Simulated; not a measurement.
# Mn3Zn: trial inputs

The task: vary one input for Mn3Zn at random, run each variation, and where one fails, undo its changes one group at a time.

Computed with an electronic-structure code (DFT PBE, scalar-relativistic, plane waves, PAW for the reference; the trials change it, as their inputs show, unless a step's input says otherwise).

## 1. The structure to begin with

The structure is tetragonal, space group I4/mmm (No. 139). Conventional cell: a = 3.509 Å, b = 3.509 Å, c = 7.644 Å, α = 90.00°, β = 90.00°, γ = 90.00°. Mn (site symmetry -4m2) is surrounded by 8 Mn at 2.48 to 2.59 Å and 4 Zn at 2.59 Å. Around Mn (site symmetry 4/mmm) lie 4 Zn at 2.48 Å and 8 Mn at 2.59 Å. Zn (site symmetry 4/mmm) is surrounded by 12 Mn at 2.48 to 2.59 Å.

As a file:

```
CELL_PARAMETERS angstrom
-1.75441 1.75441 3.82180
1.75441 -1.75441 3.82180
1.75441 1.75441 -3.82180
ATOMIC_POSITIONS crystal
Mn 0.75000 0.25000 0.50000
Mn 0.25000 0.75000 0.50000
Mn 0.50000 0.50000 0.00000
Zn 0.00000 0.00000 0.00000
```

Source of the structure: the Materials Project (structure only). It is taken as it stands there.

## 2. The reference input

File input.yaml:

```yaml
crystal:
  lattice:
    - [-1.75441, 1.75441, 3.821799]
    - [1.75441, -1.75441, 3.821799]
    - [1.75441, 1.75441, -3.821799]
  atoms:
    - { symbol: Mn, position: [0.75, 0.25, 0.5], spin: 4.0 }
    - { symbol: Mn, position: [0.25, 0.75, 0.5], spin: 4.0 }
    - { symbol: Mn, position: [0.5, 0.5, 0.0], spin: 4.0 }
    - { symbol: Zn, position: [0.0, 0.0, 0.0] }
basis:
  ecutwfc: 420
kpoints:
  mp_grid: { grid: [6, 6, 6] }
hamiltonian:
  xc: pbe
scf:
  occupations: { method: gaussian, width: 0.1 }
  lower_state_search: "off"
output:
  forces: true
  stress: true
  eigenvalues: true
  populations: true
magnetization:
  spin_polarized: true
```

Its results, from an earlier run: -3753.6698 eV/atom at zero smearing, pressure -1.39 GPa, largest force 0.000 eV/Å, no gap on the mesh, site moments Mn +1.03 (×2), Mn +1.48 μB, in 20 SCF cycles and 10 s.

These settings were drawn at random to show what each does; none of the numbers is a converged property of the crystal. Energies are extrapolated to zero smearing. Many trials also carry a cap on SCF cycles, which stays when other changes are undone.

## 3. Trial 1

File input.yaml:

```yaml
crystal:
  lattice:
    - [-1.75441, 1.75441, 3.821799]
    - [1.75441, -1.75441, 3.821799]
    - [1.75441, 1.75441, -3.821799]
  atoms:
    - { symbol: Mn, position: [0.75, 0.25, 0.5], spin: 1.13 }
    - { symbol: Mn, position: [0.25, 0.75, 0.5], spin: 1.13 }
    - { symbol: Mn, position: [0.5, 0.5, 0.0], spin: 1.63 }
    - { symbol: Zn, position: [0.0, 0.0, 0.0] }
basis:
  ecutwfc: 420
kpoints:
  mp_grid: { kspacing: 0.52 }
hamiltonian:
  xc: pbe
scf:
  occupations: { method: fermi_dirac, width: 0.28 }
  lower_state_search: "off"
output:
  forces: true
  stress: true
  eigenvalues: true
  populations: true
magnetization:
  spin_polarized: true
```

Launch:

```bash
> dft run input.yaml --threads 1 --pin off --max-ram 1331MiB --backend cpu --events-out ev --progress --plain --runs-dir out
```

What it wrote:

```text
Warning: RAYON_NUM_THREADS=1 ignored (pool sized by the plan → 1); use --threads N
band count auto-derived: 39 (N_el = 57.0; filled up to band 29; 37 by the electrons, moments and atoms)
Engine: dft, x86_64-unknown-linux-gnu
Pseudopotentials: kind: paw
Pseudopotential: Mn, paw, valence charge 15, recommended cutoff 420 eV (normal), Mn.paw
Pseudopotential: Zn, paw, valence charge 12, recommended cutoff 420 eV (normal), Zn.paw
Functional definition: PBE
  parameter kappa = 0.804
  parameter beta = 0.06672455060314922
  exchange = pbe_x(kappa = kappa, mu = beta*pi^2/3)
  correlation = pbe_c(beta = beta)
Crystal: 4 atoms, lattice volume = 47.053 Å³
Basis set: ecut = 420 eV, 933 PW (Γ), exchange–correlation on 64×64×64 points (8 copies of the dense FFT grid, shifted against one another)
Bands: 39, of which v1, the nominal top of the filled ones, is band 29 counted from 1 (28 counted from 0)
Symmetry: 16 space group operations
Space group: I4/mmm (ITA 139), of the structure as read, at distance tolerance 3.6e-5 Å
Magnetic group: BNS 139.531 (UNI 1191), of the structure as read, at distance tolerance 3.6e-5 Å
k-points: 18 of 125
Non-local potential: Mn, projectors of the file, l = 0: 3, l = 1: 2, l = 2: 3, l = 3: 1
Non-local potential: Zn, projectors of the file, l = 0: 2, l = 1: 2, l = 2: 3, l = 3: 1
PAW form: soft (Blöchl's): semilocal exchange-correlation on the pseudo side does not see the compensation charge
PAW one-centre angular grid: Mn, 590 points (default); XC on 64 Gauss nodes
PAW one-centre angular grid: Zn, 590 points (default); XC on 64 Gauss nodes
Initial density: superposition of atomic densities (chi_scale 0.1, normalization cell)
Starting moments: Σ|m| = 3.89 μB on 3 of 4 sites
Initial wavefunctions: pseudopotential atomic-orbital guess
Functional: x = pbe(κ = 0.804, μ = 0.2195149727645171), c = pbe(β = 0.06672455060314922)
SCF iter   1: F=—  HF=-15016.697969 eV  |F-HF|=—  |Δ(HF+E_count)|=         —  Δρ=6.46e-2 (↑6.12e-2 ↓6.46e-2)  dr2=6.50e0  dr2_m=1.59e-1  M=3.202 μB ∫|m|=3.259 μB  β_m=0.30  ethr=3.10e-3  ⟨swp⟩=4.8  Hψ=4488  notcnv=0
preconditioner: auto → Kerker (q_TF=auto, 2.817 Å⁻¹)  [metal: Δε(μ)=0.002 eV  Ē_g=6.792 eV  σ=0.280 eV  W_gap=0.00  n_scr=14 (ndim 8)  ℏωp=31.1 eV  f_vac=0.000  D(μ)=6.00/eV (n_scr^D=92)]
spin=Collinear: Kerker preconditioning applied to the charge; magnetization (m = ρ↑ − ρ↓) channel mixes plain (no charge-response kernel on spin).
SCF iter   2: F=—  HF=-15015.813844 eV  |F-HF|=—  |Δ(HF+E_count)|=   8.84e-1  Δρ=3.26e-2 (↑3.26e-2 ↓2.91e-2)  dr2=1.62e0  dr2_m=8.86e-2  M=3.134 μB ∫|m|=3.216 μB  β_m=0.30  ethr=3.10e-3  ⟨swp⟩=2.1  Hψ=2651  notcnv=0  defer=1
SCF iter   3: F=—  HF=-15015.762186 eV  |F-HF|=—  |Δ(HF+E_count)|=   5.17e-2  Δρ=5.49e-2 (↑5.49e-2 ↓4.34e-2)  dr2=5.71e0  dr2_m=6.83e-2  M=3.124 μB ∫|m|=3.210 μB  β_m=0.30  ethr=2.84e-3  ⟨swp⟩=2.0  Hψ=1862  notcnv=0
SCF iter   4: F=—  HF=-15015.519045 eV  |F-HF|=—  |Δ(HF+E_count)|=   2.43e-1  Δρ=1.77e-2 (↑1.51e-2 ↓1.77e-2)  dr2=6.27e-1  dr2_m=2.25e-2  M=3.119 μB ∫|m|=3.230 μB  β_m=0.30  ethr=2.84e-3  ⟨swp⟩=2.0  Hψ=1589  notcnv=0
SCF iter   5: F=—  HF=-15015.355625 eV  |F-HF|=—  |Δ(HF+E_count)|=   1.63e-1  Δρ=8.55e-3 (↑7.24e-3 ↓8.55e-3)  dr2=8.15e-2  dr2_m=1.20e-2  M=3.125 μB ∫|m|=3.247 μB  β_m=1.00  ethr=1.10e-3  ⟨swp⟩=2.1  Hψ=1874  notcnv=0
SCF iter   6: F=—  HF=-15015.382029 eV  |F-HF|=—  |Δ(HF+E_count)|=   2.64e-2  Δρ=6.32e-3 (↑6.32e-3 ↓5.96e-3)  dr2=3.85e-2  dr2_m=7.07e-4  M=3.096 μB ∫|m|=3.251 μB  β_m=1.00  ethr=1.43e-4  ⟨swp⟩=2.0  Hψ=2405  notcnv=0
SCF iter   7: F=—  HF=-15015.384185 eV  |F-HF|=—  |Δ(HF+E_count)|=   2.16e-3  Δρ=4.65e-3 (↑4.65e-3 ↓4.38e-3)  dr2=2.25e-2  dr2_m=1.48e-4  M=3.098 μB ∫|m|=3.259 μB  β_m=1.00  ethr=6.76e-5  ⟨swp⟩=1.0  Hψ=1660  notcnv=0
SCF iter   8: F=—  HF=-15015.380907 eV  |F-HF|=—  |Δ(HF+E_count)|=   3.28e-3  Δρ=1.02e-3 (↑1.02e-3 ↓9.10e-4)  dr2=1.37e-3  dr2_m=5.37e-5  M=3.100 μB ∫|m|=3.262 μB  β_m=0.30  ethr=3.94e-5  ⟨swp⟩=2.5  Hψ=2034  notcnv=0
SCF iter   9: F=—  HF=-15015.382262 eV  |F-HF|=—  |Δ(HF+E_count)|=   1.35e-3  Δρ=6.97e-4 (↑6.97e-4 ↓6.39e-4)  dr2=2.88e-4  dr2_m=9.72e-5  M=3.101 μB ∫|m|=3.263 μB  β_m=0.30  ethr=2.40e-6  ⟨swp⟩=2.0  Hψ=1600  notcnv=0
SCF iter  10: F=—  HF=-15015.383822 eV  |F-HF|=—  |Δ(HF+E_count)|=   1.56e-3  Δρ=6.78e-4 (↑6.78e-4 ↓5.00e-4)  dr2=2.80e-5  dr2_m=1.37e-4  M=3.103 μB ∫|m|=3.265 μB  β_m=0.30  ethr=5.06e-7  ⟨swp⟩=2.8  Hψ=2644  notcnv=0
[... 21 lines left out ...]
spin-set hold was let go at iteration 30 (at or past its limit, not by a criterion on the site moments or on the charge that they waited for): the magnetisation degrees of freedom join the quasi-Newton model from the next iteration; the mixer history was flushed
[... 8 lines left out ...]
SCF iter  39: F=—  HF=-15015.386636 eV  |F-HF|=—  |Δ(HF+E_count)|=   5.58e-6  Δρ=3.79e-4 (↑3.57e-4 ↓3.79e-4)  dr2=1.07e-5  dr2_m=5.55e-5  M=3.324 μB ∫|m|=3.494 μB  β_m=0.61  ethr=7.31e-11  ⟨swp⟩=4.1  Hψ=4095  notcnv=0
SCF iter  40: F=—  HF=-15015.386677 eV  |F-HF|=—  |Δ(HF+E_count)|=   4.09e-5  Δρ=4.62e-4 (↑4.62e-4 ↓3.36e-4)  dr2=1.85e-4  dr2_m=3.34e-5  M=3.318 μB ∫|m|=3.488 μB  β_m=0.32  ethr=7.31e-11  ⟨swp⟩=3.7  Hψ=3983  notcnv=0  recentre
SCF iter  41: F=—  HF=-15015.386700 eV  |F-HF|=—  |Δ(HF+E_count)|=   2.34e-5  Δρ=2.79e-4 (↑1.86e-4 ↓2.79e-4)  dr2=2.95e-5  dr2_m=1.69e-5  M=3.311 μB ∫|m|=3.481 μB  β_m=0.70  ethr=7.31e-11  ⟨swp⟩=3.9  Hψ=4131  notcnv=0
SCF iter  42: F=—  HF=-15015.386710 eV  |F-HF|=—  |Δ(HF+E_count)|=   9.26e-6  Δρ=1.74e-4 (↑1.74e-4 ↓1.70e-4)  dr2=2.54e-6  dr2_m=1.12e-5  M=3.313 μB ∫|m|=3.482 μB  β_m=0.81  ethr=7.31e-11  ⟨swp⟩=4.0  Hψ=4349  notcnv=0
SCF iter  43: F=—  HF=-15015.386723 eV  |F-HF|=—  |Δ(HF+E_count)|=   1.34e-5  Δρ=6.31e-5 (↑6.31e-5 ↓5.77e-5)  dr2=3.12e-6  dr2_m=4.33e-7  M=3.290 μB ∫|m|=3.458 μB  β_m=0.76  ethr=7.31e-11  ⟨swp⟩=3.9  Hψ=4036  notcnv=0
SCF iter  44: F=—  HF=-15015.386723 eV  |F-HF|=—  |Δ(HF+E_count)|=   2.86e-7  Δρ=6.71e-5 (↑6.71e-5 ↓5.64e-5)  dr2=7.01e-6  dr2_m=1.55e-7  M=3.290 μB ∫|m|=3.457 μB  β_m=0.76  ethr=7.31e-11  ⟨swp⟩=3.2  Hψ=3298  notcnv=0
iter 45 did not close the SCF: its close was put off for a magnetic moment that had not settled (scf_convergence_deferred on its scf_iter line)
SCF iter  45: F=-15015.386723 eV  HF=-15015.386723 eV  |F-HF|=1.78e-8  |Δ(HF+E_count)|=   1.04e-7  Δρ=1.16e-5 (↑1.16e-5 ↓6.56e-6)  dr2=2.08e-8  dr2_m=2.94e-8  M=3.290 μB ∫|m|=3.457 μB  β_m=0.88  ethr=7.31e-11  ⟨swp⟩=2.9  Hψ=5487  notcnv=0
SCF iter  46: F=—  HF=-15015.386723 eV  |F-HF|=—  |Δ(HF+E_count)|=   6.17e-8  Δρ=1.18e-5 (↑1.18e-5 ↓9.74e-6)  dr2=2.29e-7  dr2_m=4.94e-9  M=3.290 μB ∫|m|=3.458 μB  β_m=0.84  ethr=3.65e-11  ⟨swp⟩=2.1  Hψ=2595  notcnv=0  recentre
SCF iter  47: F=-15015.386723 eV  HF=-15015.386723 eV  |F-HF|=8.19e-8  |Δ(HF+E_count)|=   1.77e-9  Δρ=8.11e-6 (↑8.11e-6 ↓6.50e-6)  dr2=8.00e-8  dr2_m=4.01e-9  M=3.290 μB ∫|m|=3.457 μB  ethr=3.65e-11  ⟨swp⟩=2.2  Hψ=5081  notcnv=0
SCF 1 converged in 47 iterations: F = -15015.386723 eV  dr2 = 8.00e-8
SCF converged after 47 iterations
Magnetization: 3.2900 μB (30.1450 up, 26.8550 down)
Absolute magnetization: 3.4582 μB (∫|ρ↑−ρ↓|, with the PAW one-centre terms)
Spin contamination: 0.0610 ħ² per cell (⟨S²⟩ above its minimum at these occupations)
Per-site moments (μB) at R_I (Å): [(1.124115391657992, 1.02345804658473), (1.1241153916579918, 1.02345804658473), (1.0065779100912342, 1.02345804658473), (-0.013120844909899156, 1.02345804658473)]
Free energy (F): -15015.386723 eV
Harris-Foulkes:  -15015.386723 eV  (|F-HF|=8.19e-8)
Internal energy: -15013.950323 eV  (E = F + TS)
E sigma→0 (E₀):  -15014.668523 eV
Entropy (-TS):   -1.436400 eV (-359.100 meV/atom)
Fermi energy:    17.384262 eV
--- Per-component energies (eV) ---
  E_band       = -465.993406
  E_kinetic    = 1053.962246
  E_local      = -6399.645516  (includes V_loc(G=0)·N_el)
  E_nonlocal   = 1326.040891
  E_hartree    = 2661.635131
  E_xc         = -483.750640
  E_vxc        = -495.926071  (∫ρ·V_xc dr)
  E_paw        = -5716.058779  (= ΣΔE_a)
  E_vpaw       = -1273.684011  (= ΣTr[D̂ρ^β])
  E_aug_tail   = -0.000388  (compensation charges beyond the density's cutoff)
  E_ewald      = -7456.133267
  E_smearing   = -1.436400  (= −TS)
  E_closure    = -0.000000  (closes the sum)
  Σ components = -15015.386723   (vs F -15015.386723, Δ=0.00e0)
--- Forces (eV/Å), atoms counted from 1 ---
  atom   1  Mn    -0.00000000    -0.00000000     0.00000000
  atom   2  Mn    -0.00000000    -0.00000000     0.00000000
  atom   3  Mn     0.00000000    -0.00000000     0.00000000
  atom   4  Zn    -0.00000000     0.00000000    -0.00000000
  max |Σ_I F_I| component: 1.39e-17 eV/Å
--- Stress (GPa, compression-positive) ---
        2.359381       0.000000      -0.000000
        0.000000       2.359381       0.000000
       -0.000000      -0.000000      -3.126613
  P = ⅓ Tr σ = 0.5307 GPa (5.307 kbar)
--- Band table (eV; the first three rows and the last of 36) ---
  k-point 0 ↑: bands = ["-62.3028", "-62.1927", "-62.1262", "-31.1666", "-31.1666", "-31.1453", "-30.9579", "-30.9402", "-30.9402", "-30.7974", "-30.7974", "-30.7396", "8.1617", "10.0138", "10.0261", "10.0905", "10.3024", "10.3024", "13.4168", "13.7081", "14.5110", "14.8392", "14.8392", "15.8445", "15.9336", "15.9336", "16.8784", "16.9932", "17.1165", "17.9131", "17.9131", "17.9267", "18.0983", "19.1123", "24.3501", "24.3501", "24.9937", "25.3685", "25.3685"]
  k-point 1 ↑: bands = ["-62.2828", "-62.2097", "-62.1285", "-31.2099", "-31.0908", "-31.0369", "-31.0352", "-30.9868", "-30.8926", "-30.8761", "-30.7893", "-30.7530", "9.1782", "10.1232", "10.2042", "10.2123", "10.2340", "10.3120", "13.6764", "14.0262", "14.2631", "14.9293", "15.1762", "15.5495", "15.7566", "15.8907", "15.9334", "16.8577", "16.8714", "17.0800", "17.4460", "17.5340", "18.5571", "21.2239", "21.5154", "22.1461", "22.9045", "24.6186", "25.4194"]
  k-point 2 ↑: bands = ["-62.2482", "-62.2371", "-62.1343", "-31.2550", "-31.1809", "-31.0976", "-31.0131", "-30.9232", "-30.8257", "-30.8238", "-30.7889", "-30.7853", "9.9972", "10.0306", "10.2582", "10.3068", "10.4903", "11.5517", "13.0132", "14.5876", "14.6225", "14.6856", "15.0304", "15.6314", "15.9022", "15.9378", "16.0799", "16.4157", "16.7726", "17.0458", "17.5134", "17.8540", "18.4840", "18.6031", "18.6358", "21.1952", "22.7885", "24.3019", "25.4186"]
  k-point 17 ↓: bands = ["-61.0102", "-60.9936", "-60.9262", "-29.9432", "-29.9432", "-29.8366", "-29.8148", "-29.7097", "-29.7067", "-29.6882", "-29.6071", "-29.5933", "9.9642", "10.0722", "10.1769", "10.2393", "10.2474", "10.9022", "12.0200", "14.2342", "15.2350", "15.3333", "15.3952", "15.7932", "17.0071", "17.0949", "17.9406", "18.2904", "18.6040", "18.6950", "18.9259", "19.0126", "19.0312", "19.3970", "19.3974", "21.9174", "27.7225", "28.3701", "29.0148"]
--- Löwdin populations: 4 sites ---
  site symbol       q [e]    m [muB]
     0     Mn     14.9977     1.1781
     1     Mn     14.9977     1.1781
     2     Mn     15.0179     1.0494
     3     Zn     11.0080    -0.0065
  spilling = 0.017170 (of n_electrons = 57.000000)
```

Wall time 13 s (1 thread of an x86-64 CPU, shared host); peak memory 0.46 GiB.

The run converges in 47 SCF iterations on 18 irreducible k-points: energy 2.64 meV per atom above the reference, pressure 0.53 GPa, no gap on the mesh, cell moment 3.29 μB.

(Continued in part 2 of 3.)
